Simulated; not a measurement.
# NbSiAs: a trial structure relaxed, part 2 of 2

Where does NbSiAs go from the start given, structure reported for this formula (P4/nmm, No. 129)?

DFT PBEsol, scalar-relativistic, plane waves, PAW. Earlier steps stand in the parts before.

**3. Full relaxation**

input.yaml

```yaml
crystal:
  lattice:
    - [3.4908, 0.0, 0.0]
    - [0.0, 3.4908, 0.0]
    - [0.0, 0.0, 7.8992]
  atoms:
    - { symbol: Nb, position: [0.5, 0.0, 0.2558] }
    - { symbol: Nb, position: [0.0, 0.5, 0.7442] }
    - { symbol: Si, position: [0.0, 0.0, 0.0] }
    - { symbol: Si, position: [0.5, 0.5, 0.0] }
    - { symbol: As, position: [0.5, 0.0, 0.6117] }
    - { symbol: As, position: [0.0, 0.5, 0.3883] }
basis:
  ecutwfc: 420
kpoints:
  mp_grid: { grid: [10, 10, 6] }
hamiltonian:
  xc: pbesol
scf:
  occupations: { method: gaussian, width: 0.1 }
output:
  forces: true
  stress: true
  eigenvalues: true
relax:
  adjacent_minimum: "off"
  f_tol: 0.01
  max_steps: 80
  cell: { stress_tol: 0.05 }
```

Started as:

```bash
dft run input.yaml --threads 1 --pin off --max-ram 2560MiB --backend cpu --events-out ev --progress --plain --runs-dir out
```

Log:

```text
Warning: RAYON_NUM_THREADS=1 ignored (pool sized by the plan → 1); use --threads N
Engine: dft, aarch64-unknown-linux-gnu
Pseudopotentials: kind: paw
Pseudopotential: Nb, paw, valence charge 13, recommended cutoff 420 eV (normal), Nb.paw
Pseudopotential: Si, paw, valence charge 4, recommended cutoff 420 eV (normal), Si.paw
Pseudopotential: As, paw, valence charge 15, recommended cutoff 420 eV (normal), As.paw
Functional definition: PBEsol
  exchange = pbesol_x
  correlation = pbesol_c
Crystal: 6 atoms, lattice volume = 96.257 Å³
Basis set: ecut = 420 eV, 1895 PW (Γ), exchange–correlation on 48×48×108 points (8 copies of the dense FFT grid, shifted against one another)
Bands: 39, of which v1, the nominal top of the filled ones, is band 32 counted from 1 (31 counted from 0)
Symmetry: 16 space group operations
Space group: P4/nmm (ITA 129), of the structure as read, at distance tolerance 4.6e-5 Å
k-points: 84 of 600
Non-local potential: Nb, projectors of the file, l = 0: 3, l = 1: 2, l = 2: 2, l = 3: 1
Non-local potential: Si, projectors of the file, l = 0: 2, l = 1: 2, l = 2: 2
Non-local potential: As, projectors of the file, l = 0: 2, l = 1: 2, l = 2: 3, l = 3: 1
PAW form: soft (Blöchl's): semilocal exchange-correlation on the pseudo side does not see the compensation charge
PAW frozen core: Nb, regenerated for the run's functional, and the local potential with it (the file was generated under x = pbe(κ = 0.804, μ = 0.2195149727645171), c = pbe(β = 0.06672455060314922))
PAW frozen core: Si, regenerated for the run's functional, and the local potential with it (the file was generated under x = pbe(κ = 0.804, μ = 0.2195149727645171), c = pbe(β = 0.06672455060314922))
PAW frozen core: As, regenerated for the run's functional, and the local potential with it (the file was generated under x = pbe(κ = 0.804, μ = 0.2195149727645171), c = pbe(β = 0.06672455060314922))
PAW one-centre angular grid: Nb, 590 points (default); XC on 64 Gauss nodes
PAW one-centre angular grid: Si, 110 points (default); XC on 64 Gauss nodes
PAW one-centre angular grid: As, 590 points (default); XC on 64 Gauss nodes
Initial density: superposition of atomic densities (neutral atoms: chi_scale 0, normalization atom), corrected by the library's trained network
Initial wavefunctions: pseudopotential atomic-orbital guess
Functional: x = pbesol(κ = 0.804, μ = 0.12345679012345678), c = pbesol(β = 0.046)
SCF iter   1: F=—  HF=-19864.027411 eV  |F-HF|=—  |Δ(HF+E_count)|=         —  Δρ=4.57e-3  dr2=1.52e-2  ethr=1.77e-3  ⟨swp⟩=6.1  Hψ=13480  notcnv=0
preconditioner: auto → Kerker (q_TF=auto, 2.549 Å⁻¹)  [metal: Δε(μ)=0.005 eV  Ē_g=7.257 eV  σ=0.100 eV  W_gap=0.03  n_scr=30 (ndim 8)  ℏωp=20.0 eV  f_vac=0.000  D(μ)=1.29/eV (n_scr^D=2)]
SCF iter   2: F=—  HF=-19864.027781 eV  |F-HF|=—  |Δ(HF+E_count)|=   3.70e-4  Δρ=2.63e-3  dr2=4.80e-3  ethr=2.37e-5  ⟨swp⟩=1.1  Hψ=3983  notcnv=0
SCF iter   3: F=—  HF=-19864.028518 eV  |F-HF|=—  |Δ(HF+E_count)|=   7.37e-4  Δρ=5.02e-4  dr2=5.48e-4  ethr=7.50e-6  ⟨swp⟩=1.6  Hψ=3294  notcnv=0
SCF iter   4: F=—  HF=-19864.028426 eV  |F-HF|=—  |Δ(HF+E_count)|=   9.22e-5  Δρ=1.74e-4  dr2=1.08e-4  ethr=8.56e-7  ⟨swp⟩=2.0  Hψ=5630  notcnv=0
SCF iter   5: F=—  HF=-19864.028415 eV  |F-HF|=—  |Δ(HF+E_count)|=   1.08e-5  Δρ=6.90e-5  dr2=5.10e-6  ethr=1.69e-7  ⟨swp⟩=2.0  Hψ=3870  notcnv=0
SCF iter   6: F=—  HF=-19864.028490 eV  |F-HF|=—  |Δ(HF+E_count)|=   7.52e-5  Δρ=1.26e-5  dr2=6.30e-7  ethr=7.98e-9  ⟨swp⟩=2.0  Hψ=5615  notcnv=0
SCF iter   7: F=-19864.028490 eV  HF=-19864.028490 eV  |F-HF|=2.13e-8  |Δ(HF+E_count)|=   1.03e-7  Δρ=2.75e-6  dr2=2.77e-8  ethr=1.56e-10  ⟨swp⟩=8.1  Hψ=13048  notcnv=0
SCF 1 converged in 7 iterations: F = -19864.028490 eV  dr2 = 2.77e-8
relax step   1: F+E_penalty+E_count = -19864.02849003 eV  Δ(F+E_penalty+E_count) = +0.000e0 eV  max|allowed force component| = 2.383e-1 eV/Å  Δτ_max = 0.0000 Å  P = -1.997 GPa  Ω = 96.257 Å³  (7 SCF iters, dr2 threshold 1.00e-7 eV, accepted)
Crystal: 6 atoms, lattice volume = 94.391 Å³
Basis set: ecut = 420 eV, 1831 PW (Γ), exchange–correlation on 48×48×108 points (8 copies of the dense FFT grid, shifted against one another)
Initial density: handed on by an earlier stage of this run
Initial wavefunctions: those handed on with the density
iter 1 solved again at ethr=1.61e-4 eV; its pass at ethr=3.10e-3 eV (dr2=1.03e-1 eV) is discarded
SCF iter   1: F=—  HF=-19864.046406 eV  |F-HF|=—  |Δ(HF+E_count)|=         —  Δρ=3.83e-3  dr2=1.05e-1  ethr=1.61e-4  ⟨swp⟩=1.0  Hψ=14788  notcnv=0
preconditioner: auto → Kerker (q_TF=auto, 2.557 Å⁻¹)  [metal: Δε(μ)=0.026 eV  Ē_g=7.377 eV  σ=0.100 eV  W_gap=0.14  n_scr=26 (ndim 8)  ℏωp=20.2 eV  f_vac=0.000  D(μ)=1.33/eV (n_scr^D=2)]
SCF iter   2: F=—  HF=-19864.038757 eV  |F-HF|=—  |Δ(HF+E_count)|=   7.65e-3  Δρ=2.35e-3  dr2=4.82e-2  ethr=1.61e-4  ⟨swp⟩=1.0  Hψ=3276  notcnv=0
SCF iter   3: F=—  HF=-19864.032571 eV  |F-HF|=—  |Δ(HF+E_count)|=   6.19e-3  Δρ=5.36e-4  dr2=1.15e-3  ethr=7.54e-5  ⟨swp⟩=2.0  Hψ=3786  notcnv=0
SCF iter   4: F=—  HF=-19864.032375 eV  |F-HF|=—  |Δ(HF+E_count)|=   1.96e-4  Δρ=3.03e-4  dr2=1.12e-4  ethr=1.79e-6  ⟨swp⟩=2.0  Hψ=5788  notcnv=0
SCF iter   5: F=—  HF=-19864.032382 eV  |F-HF|=—  |Δ(HF+E_count)|=   6.59e-6  Δρ=7.61e-5  dr2=9.18e-6  ethr=1.75e-7  ⟨swp⟩=2.0  Hψ=5736  notcnv=0
SCF iter   6: F=-19864.032380 eV  HF=-19864.032380 eV  |F-HF|=3.80e-7  |Δ(HF+E_count)|=   1.49e-6  Δρ=1.98e-5  dr2=5.22e-7  ethr=9.37e-10  ⟨swp⟩=4.0  Hψ=14637  notcnv=0
SCF 2 converged in 6 iterations: F = -19864.032380 eV  dr2 = 5.22e-7
relax step   2: F+E_penalty+E_count = -19864.03238002 eV  Δ(F+E_penalty+E_count) = -3.890e-3 eV  max|allowed force component| = 2.465e-1 eV/Å  Δτ_max = 0.0170 Å  P = +1.327 GPa  Ω = 94.391 Å³  energy of the carried Pulay correction = +3.288e-4 eV  (6 SCF iters, dr2 threshold 6.00e-7 eV, accepted)
Crystal: 6 atoms, lattice volume = 95.110 Å³
Basis set: ecut = 420 eV, 1847 PW (Γ), exchange–correlation on 48×48×108 points (8 copies of the dense FFT grid, shifted against one another)
iter 1 solved again at ethr=3.50e-5 eV; its pass at ethr=3.10e-3 eV (dr2=2.24e-2 eV) is discarded
SCF iter   1: F=—  HF=-19864.041515 eV  |F-HF|=—  |Δ(HF+E_count)|=         —  Δρ=1.79e-3  dr2=2.27e-2  ethr=3.50e-5  ⟨swp⟩=1.0  Hψ=12098  notcnv=0
preconditioner: auto → Kerker (q_TF=auto, 2.554 Å⁻¹)  [metal: Δε(μ)=0.031 eV  Ē_g=7.345 eV  σ=0.100 eV  W_gap=0.17  n_scr=26 (ndim 8)  ℏωp=20.1 eV  f_vac=0.000  D(μ)=1.26/eV (n_scr^D=2)]
SCF iter   2: F=—  HF=-19864.039889 eV  |F-HF|=—  |Δ(HF+E_count)|=   1.63e-3  Δρ=1.11e-3  dr2=1.06e-2  ethr=3.50e-5  ⟨swp⟩=1.0  Hψ=3276  notcnv=0
SCF iter   3: F=—  HF=-19864.038502 eV  |F-HF|=—  |Δ(HF+E_count)|=   1.39e-3  Δρ=2.53e-4  dr2=2.57e-4  ethr=1.66e-5  ⟨swp⟩=2.0  Hψ=3774  notcnv=0
SCF iter   4: F=—  HF=-19864.038502 eV  |F-HF|=—  |Δ(HF+E_count)|=   1.48e-7  Δρ=1.51e-4  dr2=2.65e-5  ethr=4.02e-7  ⟨swp⟩=2.0  Hψ=5789  notcnv=0
SCF iter   5: F=—  HF=-19864.038494 eV  |F-HF|=—  |Δ(HF+E_count)|=   7.80e-6  Δρ=3.70e-5  dr2=2.42e-6  ethr=4.14e-8  ⟨swp⟩=2.0  Hψ=5651  notcnv=0
SCF iter   6: F=-19864.038494 eV  HF=-19864.038494 eV  |F-HF|=8.33e-8  |Δ(HF+E_count)|=   3.87e-7  Δρ=1.07e-5  dr2=1.47e-7  ethr=9.37e-10  ⟨swp⟩=6.0  Hψ=12881  notcnv=0
SCF 3 converged in 6 iterations: F = -19864.038494 eV  dr2 = 1.47e-7
relax step   3: F+E_penalty+E_count = -19864.03849401 eV  Δ(F+E_penalty+E_count) = -6.114e-3 eV  max|allowed force component| = 1.173e-2 eV/Å  Δτ_max = 0.0081 Å  P = -0.014 GPa  Ω = 95.110 Å³  energy of the carried Pulay correction = +2.014e-4 eV  (6 SCF iters, dr2 threshold 6.00e-7 eV, accepted)
Crystal: 6 atoms, lattice volume = 95.105 Å³
iter 1 solved again at ethr=2.86e-8 eV; its pass at ethr=3.10e-3 eV (dr2=1.83e-5 eV) is discarded
SCF iter   1: F=—  HF=-19864.038455 eV  |F-HF|=—  |Δ(HF+E_count)|=         —  Δρ=6.41e-5  dr2=1.93e-5  ethr=2.86e-8  ⟨swp⟩=2.0  Hψ=13704  notcnv=0
preconditioner: auto → Kerker (q_TF=auto, 2.554 Å⁻¹)  [metal: Δε(μ)=0.018 eV  Ē_g=7.340 eV  σ=0.100 eV  W_gap=0.10  n_scr=26 (ndim 8)  ℏωp=20.1 eV  f_vac=0.000  D(μ)=1.28/eV (n_scr^D=2)]
SCF iter   2: F=—  HF=-19864.038509 eV  |F-HF|=—  |Δ(HF+E_count)|=   5.33e-5  Δρ=3.97e-5  dr2=8.70e-6  ethr=2.86e-8  ⟨swp⟩=1.0  Hψ=3276  notcnv=0
SCF iter   3: F=—  HF=-19864.038507 eV  |F-HF|=—  |Δ(HF+E_count)|=   1.31e-6  Δρ=9.68e-6  dr2=5.05e-7  ethr=1.36e-8  ⟨swp⟩=2.0  Hψ=3798  notcnv=0
SCF iter   4: F=—  HF=-19864.038507 eV  |F-HF|=—  |Δ(HF+E_count)|=   1.94e-7  Δρ=5.29e-6  dr2=5.32e-8  ethr=7.89e-10  ⟨swp⟩=2.0  Hψ=5784  notcnv=0
iter 5 did not close the SCF: its close was put off for the readings that it lacked (scf_convergence_deferred on its scf_iter line)
SCF iter   5: F=-19864.038507 eV  HF=-19864.038507 eV  |F-HF|=1.86e-9  |Δ(HF+E_count)|=   8.18e-9  Δρ=1.71e-6  dr2=3.51e-9  ethr=8.31e-11  ⟨swp⟩=2.0  Hψ=3868  notcnv=0
SCF iter   6: F=-19864.038507 eV  HF=-19864.038507 eV  |F-HF|=1.24e-10  |Δ(HF+E_count)|=  7.20e-10  Δρ=3.47e-7  dr2=2.23e-10  ethr=5.49e-12  ⟨swp⟩=2.0  Hψ=9467  notcnv=0
SCF 4 converged in 6 iterations: F = -19864.038507 eV  dr2 = 2.23e-10
relax step   4: F+E_penalty+E_count = -19864.03850717 eV  Δ(F+E_penalty+E_count) = -1.316e-5 eV  max|allowed force component| = 1.415e-3 eV/Å  Δτ_max = 0.0003 Å  P = -0.001 GPa  Ω = 95.105 Å³  energy of the carried Pulay correction = +2.022e-4 eV  (6 SCF iters, dr2 threshold 2.06e-8 eV, accepted)
Initial wavefunctions: pseudopotential atomic-orbital guess (no wavefunctions were taken with the density)
iter 1 solved again at ethr=5.01e-7 eV; its pass at ethr=3.10e-3 eV (dr2=3.20e-4 eV) is discarded
SCF iter   1: F=—  HF=-19864.038252 eV  |F-HF|=—  |Δ(HF+E_count)|=         —  Δρ=1.11e-5  dr2=2.00e-8  ethr=5.01e-7  ⟨swp⟩=2.6  Hψ=20428  notcnv=0
eigensolver tolerance schedule: the retry pair's looser diagonalisation over-reported the residual by 15989.53 of it (diagonalisation noise at an unbounded share of the residual, at the tolerance the schedule requests for it); recorded, not acted on — ethr = c·dr2/N_el stays at c = 1.0e-1
preconditioner: auto → Kerker (q_TF=auto, 2.554 Å⁻¹)  [metal: Δε(μ)=0.017 eV  Ē_g=7.340 eV  σ=0.100 eV  W_gap=0.10  n_scr=26 (ndim 8)  ℏωp=20.1 eV  f_vac=0.000  D(μ)=1.28/eV (n_scr^D=2)]
SCF iter   2: F=—  HF=-19864.038308 eV  |F-HF|=—  |Δ(HF+E_count)|=   5.60e-5  Δρ=6.48e-6  dr2=1.09e-8  ethr=3.13e-11  ⟨swp⟩=3.0  Hψ=6690  notcnv=0
SCF iter   3: F=—  HF=-19864.038308 eV  |F-HF|=—  |Δ(HF+E_count)|=   4.13e-9  Δρ=2.68e-6  dr2=2.23e-9  ethr=1.71e-11  ⟨swp⟩=1.1  Hψ=3283  notcnv=0
SCF iter   4: F=—  HF=-19864.038308 eV  |F-HF|=—  |Δ(HF+E_count)|=  5.82e-11  Δρ=2.95e-7  dr2=6.98e-11  ethr=3.49e-12  ⟨swp⟩=2.8  Hψ=6070  notcnv=0
iter 5 did not close the SCF: its close was put off for the readings that it lacked (scf_convergence_deferred on its scf_iter line)
SCF iter   5: F=-19864.038308 eV  HF=-19864.038308 eV  |F-HF|=1.46e-11  |Δ(HF+E_count)|=  7.28e-12  Δρ=6.38e-8  dr2=1.05e-11  ethr=1.00e-12  ⟨swp⟩=1.0  Hψ=3276  notcnv=0
iter 6 did not close the SCF: its close was put off for the readings that it lacked (scf_convergence_deferred on its scf_iter line)
SCF iter   6: F=-19864.038308 eV  HF=-19864.038308 eV  |F-HF|=7.28e-12  |Δ(HF+E_count)|=  7.28e-12  Δρ=1.85e-8  dr2=1.66e-12  ethr=1.00e-12  ⟨swp⟩=1.0  Hψ=3276  notcnv=0
iter 7 did not close the SCF: its close was put off for the readings that it lacked (scf_convergence_deferred on its scf_iter line)
SCF iter   7: F=-19864.038308 eV  HF=-19864.038308 eV  |F-HF|=7.28e-12  |Δ(HF+E_count)|=  7.28e-12  Δρ=4.01e-9  dr2=8.57e-14  ethr=1.00e-12  ⟨swp⟩=1.0  Hψ=3276  notcnv=0
iter 8 did not close the SCF: its close was put off for the readings that it lacked (scf_convergence_deferred on its scf_iter line)
SCF iter   8: F=-19864.038308 eV  HF=-19864.038308 eV  |F-HF|=7.28e-12  |Δ(HF+E_count)|=    0.00e0  Δρ=9.42e-10  dr2=1.40e-15  ethr=1.00e-12  ⟨swp⟩=1.0  Hψ=3276  notcnv=0
SCF iter   9: F=-19864.038308 eV  HF=-19864.038308 eV  |F-HF|=0.00e0  |Δ(HF+E_count)|=  7.28e-12  Δρ=2.12e-10  dr2=5.17e-17  ethr=1.00e-12  ⟨swp⟩=1.0  Hψ=6888  notcnv=0
SCF 5 converged in 9 iterations: F = -19864.038308 eV  dr2 = 5.17e-17
relax step   5: F+E_penalty+E_count = -19864.03830796 eV  Δ(F+E_penalty+E_count) = +1.992e-4 eV  max|allowed force component| = 1.422e-3 eV/Å  Δτ_max = 0.0000 Å  P = -0.003 GPa  Ω = 95.105 Å³  stress off target by 9.38e-3 GPa  SCF on the basis re-selected at this cell (its energy is not comparable with the rows above)  (9 SCF iters)
basis re-selected at this cell: Δ(F+E_penalty+E_count) = +1.992e-4 eV, ΔP = -0.002 GPa vs the last step (what re-selecting the basis moved, of the pressure what is left beyond the Pulay correction that the steps carried, after the strain that the cell walked since its last selection, with what the two solves' SCF thresholds leave and, on support functions, any second-order correction that the steps lacked; it is no measure of the basis error at this ecutwfc). This SCF's stress stands 9.38e-3 GPa from its target on what of the cell is left free (relax.cell.stress_tol is 5.00e-2 GPa) and its largest allowed force component is 1.42e-3 eV/Å (relax.f_tol is 1.00e-2 eV/Å): within both
SCF converged after 9 iterations
Free energy (F): -19864.038308 eV
Harris-Foulkes:  -19864.038308 eV  (|F-HF|=0.00e0)
Internal energy: -19864.031899 eV  (E = F + TS)
E sigma→0 (E₀):  -19864.035104 eV
Entropy (-TS):   -0.006409 eV (-1.068 meV/atom)
Fermi energy:    15.271850 eV
--- Per-component energies (eV) ---
  E_band       = -475.758967
  E_kinetic    = 1086.824330
  E_local      = -5708.313462  (includes V_loc(G=0)·N_el)
  E_nonlocal   = -1041.545406
  E_hartree    = 2817.588904
  E_xc         = -622.052929
  E_vxc        = -685.704542  (∫ρ·V_xc dr)
  E_paw        = -10620.753830  (= ΣΔE_a)
  E_vpaw       = 237.802265  (= ΣTr[D̂ρ^β])
  E_aug_tail   = 0.000039  (compensation charges beyond the density's cutoff)
  E_ewald      = -5778.152943
  E_core_change = 2.373397  (= ΣΔE_core)
  E_smearing   = -0.006409  (= −TS)
  E_closure    = 0.000000  (closes the sum)
  Σ components = -19864.038308   (vs F -19864.038308, Δ=0.00e0)
--- Forces (eV/Å), atoms counted from 1 ---
  atom   1  Nb     0.00000000     0.00000000    -0.00012242
  atom   2  Nb     0.00000000    -0.00000000     0.00012242
  atom   3  Si     0.00000000    -0.00000000    -0.00000000
  atom   4  Si    -0.00000000     0.00000000     0.00000000
  atom   5  As     0.00000000    -0.00000000    -0.00142195
  atom   6  As    -0.00000000     0.00000000     0.00142195
  max |Σ_I F_I| component: 1.41e-17 eV/Å
--- Stress (GPa, compression-positive) ---
       -0.009008       0.000000      -0.000000
        0.000000      -0.009008      -0.000000
       -0.000000      -0.000000       0.009376
  P = ⅓ Tr σ = -0.0029 GPa (-0.029 kbar)
--- Band table (eV; the first three rows and the last of 84) ---
  k-point 0: bands = ["-39.6692", "-39.6683", "-20.5237", "-20.5210", "-20.5183", "-20.5183", "-20.5136", "-20.5051", "-20.5038", "-20.5013", "-20.5010", "-20.5010", "-15.8713", "-15.8265", "-15.7740", "-15.7740", "-15.7690", "-15.7690", "1.3782", "3.2975", "4.3233", "10.1009", "10.7744", "11.5996", "11.7659", "11.7659", "12.4981", "13.2356", "13.2356", "14.2467", "14.7120", "14.7120", "16.0724", "16.0991", "16.2902", "16.6640", "17.3705", "17.3705", "19.1425"]
  k-point 1: bands = ["-39.6691", "-39.6683", "-20.5237", "-20.5210", "-20.5183", "-20.5183", "-20.5136", "-20.5051", "-20.5038", "-20.5013", "-20.5010", "-20.5010", "-15.8684", "-15.8293", "-15.7738", "-15.7738", "-15.7693", "-15.7693", "1.4298", "3.0796", "4.5334", "9.6591", "11.3105", "11.6215", "11.8106", "11.8106", "12.4567", "13.0650", "13.0650", "14.3886", "14.9450", "14.9450", "15.7351", "16.1101", "16.2781", "16.7637", "17.2489", "17.2489", "18.3561"]
  k-point 2: bands = ["-39.6689", "-39.6685", "-20.5237", "-20.5210", "-20.5183", "-20.5183", "-20.5136", "-20.5051", "-20.5038", "-20.5013", "-20.5010", "-20.5010", "-15.8609", "-15.8369", "-15.7731", "-15.7731", "-15.7699", "-15.7699", "1.5586", "2.7265", "4.8529", "9.1789", "11.6719", "11.9276", "11.9276", "12.0607", "12.3687", "12.7612", "12.7612", "14.5798", "15.2416", "15.4149", "15.4149", "16.1388", "16.2470", "16.9332", "16.9332", "16.9879", "17.4032"]
  k-point 83: bands = ["-39.6474", "-39.6474", "-20.5240", "-20.5240", "-20.5226", "-20.5226", "-20.5049", "-20.5049", "-20.5020", "-20.5020", "-20.4958", "-20.4958", "-15.9240", "-15.9240", "-15.9217", "-15.9217", "-15.7980", "-15.7980", "4.4765", "4.4765", "7.6432", "7.6432", "8.5954", "8.5954", "9.3192", "9.3192", "12.5173", "12.5173", "12.7491", "12.7491", "12.8195", "12.8195", "16.2477", "16.2477", "17.5944", "17.5944", "18.8614", "18.8614", "19.0557"]
--- Relaxed structure (4 steps of the walk, 4 accepted, 1 SCFs on fresh bases) ---
  F+E_penalty+E_count = -19864.03830796 eV   max|allowed force component| = 1.422e-3 eV/Å   (the final SCF, on the basis selected at the relaxed cell)
  cell:  # Å, volume = 95.1054 Å³
    - [3.4758124596965447, 9.168559804056771e-35, -1.3936210902166293e-33]
    - [9.168559804056771e-35, 3.4758124596965447, 6.326306264799172e-34]
    - [-3.6515052762518974e-33, 1.4315560458033007e-33, 7.872133995838978]
  atoms:
    - { symbol: Nb, position: [0.5, 2.068934711656965e-35, 0.254631285816484] }
    - { symbol: Nb, position: [-2.0594520942285375e-33, 0.5, 0.745368714183516] }
    - { symbol: Si, position: [3.202538522419011e-33, -1.7241122597141375e-35, -1.1437890044614666e-21] }
    - { symbol: Si, position: [0.5, 0.5, -1.143789004462442e-21] }
    - { symbol: As, position: [0.5, 0.0, 0.6109265812671958] }
    - { symbol: As, position: [-1.2042924134103253e-33, 0.5, 0.3890734187328042] }
```

Wall time 77 s (1 thread of Arm Neoverse V2, shared host); peak memory 0.53 GiB.

The steps of the relaxation:

```
step  energy from step 1 (eV/cell)  largest force component (eV/Å)  pressure (GPa)  volume (Å³)
   1                        0.0000                          0.2383           -2.00        96.26
   2                       -0.0039                          0.2465            1.33        94.39
   3                       -0.0100                          0.0117           -0.01        95.11
   4                       -0.0100                          0.0014            0.00        95.11
   5                       -0.0098                          0.0014            0.00        95.11
```

Step 1 is the start. Step 5 repeats the geometry before it on a plane-wave basis chosen anew for that cell, so its energy need not be comparable with the rows above.

|  | before | after | change |
| --- | --- | --- | --- |
| a (Å) | 3.491 | 3.476 | -0.4 % |
| b (Å) | 3.491 | 3.476 | -0.4 % |
| c (Å) | 7.899 | 7.872 | -0.3 % |
| volume (Å³/atom) | 16.04 | 15.85 | -1.2 % |
| shortest distance (Å) | 2.468 | 2.458 | -0.4 % |
| space group (0.01 Å) | P4/nmm | P4/nmm | same |

The run keeps the 16 symmetry operations of the start, so it could not have lowered the symmetry.

**4. Results**

What follows sums up all 2 parts. Changes of volume or cell count from the first structure of part 1.

Formation energies count from the elements, computed with the same settings in runs not shown here.

| quantity | value |
| --- | --- |
| cell | a = 3.476 Å, b = 3.476 Å, c = 7.872 Å, α = 90.00°, β = 90.00°, γ = 90.00° |
| space group | P4/nmm (No. 129) |
| volume | 15.85 Å³/atom |
| gap on the mesh | none (metal) |
| formation energy from the elements | -0.684 eV/atom |

The space group stayed P4/nmm, and from the first guess the volume went from 16.04 to 15.85 Å³/atom. With -0.68 eV/atom it lies under the elements, which doesn't yet make it stable against other compounds of them.
